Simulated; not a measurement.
# C₃H₄FGe radical: single points with varied inputs

Aim: run C₃H₄FGe radical under a spread of inputs, and see what each costs and gives.

Computed with an electronic-structure code, Gaussian basis. Level: the settings change from run to run.

## 1. The relaxed structure

An earlier PBE0-D4 in a triple-zeta def2 set relaxation fixed the geometry.

9 atoms, charge 0, spin multiplicity 2.

Atoms are counted from 1 here; the program's logs count them from 0.

Bond lengths: C1–C2 1.208 Å, C1–H6 1.066 Å, C2–Ge3 1.900 Å, Ge3–C4 1.952 Å, Ge3–F5 1.749 Å, C4–H7 1.092 Å, C4–H8 1.089 Å, C4–H9 1.090 Å. Angles: C2–C1–H6 178.7°, C1–C2–Ge3 172.8°, C2–Ge3–C4 112.0°, C2–Ge3–F5 105.5°, C4–Ge3–F5 106.4°, Ge3–C4–H7 107.6°, Ge3–C4–H8 110.2°, Ge3–C4–H9 109.5°, H7–C4–H8 109.8°, H7–C4–H9 109.8°, H8–C4–H9 109.9°.

## 2. B97/ANO-RCC-VTZP

Input file in.yaml:

```yaml
crystal:
  periodic: [false, false, false]
  atoms:
    - {symbol: C, position_ang: [-0.096084, 2.656790, -0.010097]}
    - {symbol: C, position_ang: [0.262927, 1.509346, -0.128073]}
    - {symbol: Ge, position_ang: [0.990202, -0.245589, -0.147881]}
    - {symbol: C, position_ang: [-0.310802, -1.581360, 0.430562]}
    - {symbol: F, position_ang: [1.338093, -0.589651, -1.826608]}
    - {symbol: H, position_ang: [-0.427612, 3.666577, 0.075789]}
    - {symbol: H, position_ang: [-1.143317, -1.558911, -0.275659]}
    - {symbol: H, position_ang: [0.142382, -2.571171, 0.435045]}
    - {symbol: H, position_ang: [-0.667291, -1.332233, 1.429923]}
basis:
  gaussian: {orbitals: ANO-RCC-VTZP}
magnetization: {spin_polarized: true, initial_magnetization: 1}
hamiltonian: {xc: {name: B97}}
output: {forces: true}
```

Command:

```
$ dft run in.yaml --threads 2 --pin off --events-out ev --progress --plain --max-ram 32768MiB --backend cpu
```

Standard output, cut to the lines that bear on the results:

```text
Functional definition: B97
  name "B97"
  cite "Becke, J. Chem. Phys. 107, 8554 (1997) doi:10.1063/1.475007"
[...]
      + integral(e_c_pw_opposite_spin*poly(b97_u_opposite, cos0, cos1, cos2))
1587 factors; their error is unknown
[...]
mean field -63004.69094506 eV, -2315.3796861175 hartree, gradient 2.5e-5 eV, S^2 0.752404; 0 other end points of the search recorded, 0 dependent functions left out
[...]
reference -63004.69099231 eV, -2315.3796878541 hartree; 32, 31 occupied and 187, 188 virtual orbitals, 1587 factors
Total energy: -63004.69099231 eV, -2315.3796878541 hartree
Relativity: scalar
Atom 0 at    -0.096084     2.656790    -0.010097 Å, force    -0.082323     0.336706     0.042551 eV/Å
Atom 1 at     0.262927     1.509346    -0.128073 Å, force    -0.014291    -0.134867    -0.052355 eV/Å
Atom 2 at     0.990202    -0.245589    -0.147881 Å, force     0.203328     0.102514     0.348029 eV/Å
Atom 3 at    -0.310802    -1.581360     0.430562 Å, force    -0.207219    -0.211022     0.078454 eV/Å
Atom 4 at     1.338093    -0.589651    -1.826608 Å, force     0.072046    -0.084431    -0.401587 eV/Å
Atom 5 at    -0.427612     3.666577     0.075789 Å, force     0.007982    -0.028416    -0.002616 eV/Å
Atom 6 at    -1.143317    -1.558911    -0.275659 Å, force    -0.007345     0.007182    -0.017821 eV/Å
Atom 7 at     0.142382    -2.571171     0.435045 Å, force     0.015142    -0.002644    -0.004725 eV/Å
Atom 8 at    -0.667291    -1.332233     1.429923 Å, force     0.012681     0.014978     0.010070 eV/Å
Dipole moment:    -0.252171     0.013272     0.497368 e Å
```

It took 30 s on 2 threads of AMD EPYC 7R13, shared host; peak memory 1.1 GiB.

Largest force 0.417 eV/Å, dipole 2.68 D, ⟨S²⟩ 0.752.

## 3. r2SCAN50/def2-TZVP

This run has atoms shaken by 0.08 Å, high accuracy.

Input file in.yaml:

```yaml
crystal:
  periodic: [false, false, false]
  atoms:
    - {symbol: C, position_ang: [-0.180119, 2.512727, 0.028984]}
    - {symbol: C, position_ang: [0.157666, 1.572177, -0.170841]}
    - {symbol: Ge, position_ang: [1.042255, -0.225313, -0.272262]}
    - {symbol: C, position_ang: [-0.314478, -1.512090, 0.443344]}
    - {symbol: F, position_ang: [1.336058, -0.625728, -1.923069]}
    - {symbol: H, position_ang: [-0.427416, 3.727234, -0.028294]}
    - {symbol: H, position_ang: [-1.030748, -1.494866, -0.259758]}
    - {symbol: H, position_ang: [0.098324, -2.693482, 0.346195]}
    - {symbol: H, position_ang: [-0.712646, -1.200358, 1.413508]}
basis:
  gaussian: {orbitals: def2-TZVP}
magnetization: {spin_polarized: true, initial_magnetization: 1}
hamiltonian: {xc: {name: r2SCAN50}}
accuracy: high
output: {forces: true}
```

The command is unchanged.

Standard output, cut to the lines that bear on the results:

```text
Functional definition: r2SCAN50
  name "r2SCAN50"
  cite "Bursch, Neugebauer, Ehlert & Grimme, J. Chem. Phys. 156, 134105 (2022) doi:10.1063/5.0086040"
  cite "Furness, Kaplan, Ning, Perdew & Sun, J. Phys. Chem. Lett. 11, 8208 (2020) doi:10.1021/acs.jpclett.0c02405"
  cite "Furness, Kaplan, Ning, Perdew & Sun, J. Phys. Chem. Lett. 11, 9248 (2020) doi:10.1021/acs.jpclett.0c03077"
  parent r2scan
[...]
3322 factors; integrals over basis functions are off by at most 3.4e-8 eV
[...]
mean field -62402.50073465 eV, -2293.2496040644 hartree, gradient 1.0e-7 eV, S^2 0.754195; 0 other end points of the search recorded, 0 dependent functions left out
[...]
reference -62402.50073616 eV, -2293.2496041196 hartree; 32, 31 occupied and 164, 165 virtual orbitals, 3322 factors
Total energy: -62402.50073616 eV, -2293.2496041196 hartree
Atom 0 at    -0.180119     2.512727     0.028984 Å, force   -11.626556    35.766527     5.226131 eV/Å
Atom 1 at     0.157666     1.572177    -0.170841 Å, force    11.955521   -32.517163    -6.153938 eV/Å
Atom 2 at     1.042255    -0.225313    -0.272262 Å, force    -1.497680     0.816036     0.676890 eV/Å
Atom 3 at    -0.314478    -1.512090     0.443344 Å, force     4.061600    -3.017031     1.238316 eV/Å
Atom 4 at     1.336058    -0.625728    -1.923069 Å, force    -0.173399     0.111752     0.167958 eV/Å
Atom 5 at    -0.427416     3.727234    -0.028294 Å, force     0.645536    -4.690657     0.691741 eV/Å
Atom 6 at    -1.030748    -1.494866    -0.259758 Å, force    -2.756442     0.324496    -2.393309 eV/Å
Atom 7 at     0.098324    -2.693482     0.346195 Å, force    -1.069275     3.668169     0.900563 eV/Å
Atom 8 at    -0.712646    -1.200358     1.413508 Å, force     0.460695    -0.462130    -0.354351 eV/Å
Dipole moment:    -0.142310     0.036045     0.392306 e Å
```

It took 40 s on 2 threads of AMD EPYC 7R13, shared host; peak memory 1.5 GiB.

Largest force 37.970 eV/Å, dipole 2.01 D, ⟨S²⟩ 0.754.

## 4. PBE-QIDH/aug-pcseg-2

Options: charge -1, multiplicity 1, high accuracy, the search for lower states set to light.

Input file in.yaml:

```yaml
crystal:
  periodic: [false, false, false]
  atoms:
    - {symbol: C, position_ang: [-0.096084, 2.656790, -0.010097]}
    - {symbol: C, position_ang: [0.262927, 1.509346, -0.128073]}
    - {symbol: Ge, position_ang: [0.990202, -0.245589, -0.147881]}
    - {symbol: C, position_ang: [-0.310802, -1.581360, 0.430562]}
    - {symbol: F, position_ang: [1.338093, -0.589651, -1.826608]}
    - {symbol: H, position_ang: [-0.427612, 3.666577, 0.075789]}
    - {symbol: H, position_ang: [-1.143317, -1.558911, -0.275659]}
    - {symbol: H, position_ang: [0.142382, -2.571171, 0.435045]}
    - {symbol: H, position_ang: [-0.667291, -1.332233, 1.429923]}
basis:
  gaussian: {orbitals: aug-pcseg-2}
total_charge: -1
hamiltonian: {xc: {name: PBE-QIDH}}
accuracy: high
scf: {lower_state_search: light}
```

Command:

```
$ dft run in.yaml --threads 2 --pin off --events-out ev --progress --plain --max-ram 32768MiB --backend cuda --devices 0, --max-vram 18GiB
```

Standard output, cut to the lines that bear on the results:

```text
Functional definition: PBE-QIDH
  name "PBE-QIDH"
  cite "Brémond, Sancho-García, Pérez-Jiménez & Adamo, J. Chem. Phys. 141, 031101 (2014) doi:10.1063/1.4890314"
  cite "Perdew, Burke & Ernzerhof, Phys. Rev. Lett. 77, 3865 (1996) doi:10.1103/PhysRevLett.77.3865"
[...]
4877 factors; integrals over basis functions are off by at most 4.6e-9 eV
[...]
mean field -62380.26167279 eV, -2292.4323336148 hartree, gradient 8.7e-8 eV, S^2 0.000000; 0 other end points of the search recorded, 0 dependent functions left out
13 core orbitals not correlated: weight in the atoms' cores, before any rotation towards them, 1.000 or more for the frozen orbitals, at most 0.000 for the correlated occupied ones
reference -62380.26167475 eV, -2292.4323336871 hartree; 19, 19 occupied and 303, 303 virtual orbitals, 4877 factors
second order -28.72774882 eV of doubles, -0.00000000 eV of singles
Total energy: -62389.83759103 eV, -2292.7842421194 hartree
```

Run time: 9 s. Hardware: 1 × H100 (card shared with other runs) with 2 threads of AMD EPYC 7R13, shared host; peak host memory 3.1 GiB.

## 5. wB97X/STO-3G

Set apart from the defaults: high accuracy.

Edit in.yaml of step 4 so:

```diff
@@ -13,6 +13,6 @@
 basis:
-  gaussian: {orbitals: aug-pcseg-2}
-total_charge: -1
-hamiltonian: {xc: {name: PBE-QIDH}}
+  gaussian: {orbitals: STO-3G}
+magnetization: {spin_polarized: true, initial_magnetization: 1}
+hamiltonian: {xc: {name: wB97X}}
 accuracy: high
-scf: {lower_state_search: light}
+output: {forces: true}
```

Command:

```
$ dft run in.yaml --threads 2 --pin off --events-out ev --progress --plain --max-ram 32768MiB --backend cpu
```

Standard output, cut to the lines that bear on the results:

```text
Functional definition: wB97X
  name "wB97X"
  cite "Chai & Head-Gordon, J. Chem. Phys. 128, 084106 (2008) doi:10.1063/1.2834918"
  cite "Becke, J. Chem. Phys. 107, 8554 (1997) doi:10.1063/1.475007"
[...]
  # The coefficients of nought are those of the uniform gas.
[...]
      + exact_x_lr(omega)
[...]
      + integral(e_c_pw_opposite_spin*poly(b97_u_opposite, 1, cos1, cos2, cos3, cos4))
766 factors; integrals over basis functions are off by at most 4.5e-9 eV
237 factors; integrals over basis functions are off by at most 1.2e-9 eV
[...]
mean field -61679.70072529 eV, -2266.6871936516 hartree, gradient 2.9e-8 eV, S^2 0.754293; 0 other end points of the search recorded, 0 dependent functions left out
[...]
reference -61679.70072333 eV, -2266.6871935798 hartree; 32, 31 occupied and 10, 11 virtual orbitals, 766 factors
Total energy: -61679.70072333 eV, -2266.6871935798 hartree
Atom 0 at    -0.096084     2.656790    -0.010097 Å, force     0.308490    -1.123139    -0.177733 eV/Å
Atom 1 at     0.262927     1.509346    -0.128073 Å, force     0.805695    -1.727452     0.153048 eV/Å
Atom 2 at     0.990202    -0.245589    -0.147881 Å, force    -1.366527     0.961884    -1.124102 eV/Å
Atom 3 at    -0.310802    -1.581360     0.430562 Å, force     1.336195     1.604996    -0.726202 eV/Å
Atom 4 at     1.338093    -0.589651    -1.826608 Å, force    -0.345780     0.318974     1.562135 eV/Å
Atom 5 at    -0.427612     3.666577     0.075789 Å, force    -0.200105     0.589581     0.050679 eV/Å
Atom 6 at    -1.143317    -1.558911    -0.275659 Å, force    -0.270319    -0.241314     0.092479 eV/Å
Atom 7 at     0.142382    -2.571171     0.435045 Å, force    -0.092285    -0.238504     0.063688 eV/Å
Atom 8 at    -0.667291    -1.332233     1.429923 Å, force    -0.175365    -0.145026     0.106008 eV/Å
Dipole moment:     0.005065    -0.125618     0.143800 e Å
```

It took 14 s on 2 threads of AMD EPYC 7R13, shared host.

Largest force 2.211 eV/Å, dipole 0.92 D, ⟨S²⟩ 0.754.

## 6. B3LYP5/ANO-RCC-VTZP

Edit in.yaml of step 5 so:

```diff
@@ -13,6 +13,4 @@
 basis:
-  gaussian: {orbitals: STO-3G}
+  gaussian: {orbitals: ANO-RCC-VTZP}
 magnetization: {spin_polarized: true, initial_magnetization: 1}
-hamiltonian: {xc: {name: wB97X}}
-accuracy: high
-output: {forces: true}
+hamiltonian: {xc: {name: B3LYP5}}
```

The command is unchanged.

Standard output, cut to the lines that bear on the results:

```text
Functional definition: B3LYP5
  name "B3LYP5"
  cite "Stephens, Devlin, Chabalowski & Frisch, J. Phys. Chem. 98, 11623 (1994) doi:10.1021/j100096a001"
  cite "Becke, Phys. Rev. A 38, 3098 (1988) doi:10.1103/PhysRevA.38.3098"
  cite "Lee, Yang & Parr, Phys. Rev. B 37, 785 (1988) doi:10.1103/PhysRevB.37.785"
  cite "Vosko, Wilk & Nusair, Can. J. Phys. 58, 1200 (1980) doi:10.1139/p80-159"
[...]
1598 factors; their error is unknown
[...]
mean field -63004.56999028 eV, -2315.3752411112 hartree, gradient 2.7e-5 eV, S^2 0.752581; 0 other end points of the search recorded, 0 dependent functions left out
reference -63004.57030113 eV, -2315.3752525348 hartree; 32, 31 occupied and 187, 188 virtual orbitals, 1598 factors
Total energy: -63004.57030113 eV, -2315.3752525348 hartree
Relativity: scalar
```

Wall time 15 s (2 threads of AMD EPYC 7R13, shared host); peak memory 0.98 GiB.

⟨S²⟩ 0.753.

[end of part 1 of 2]
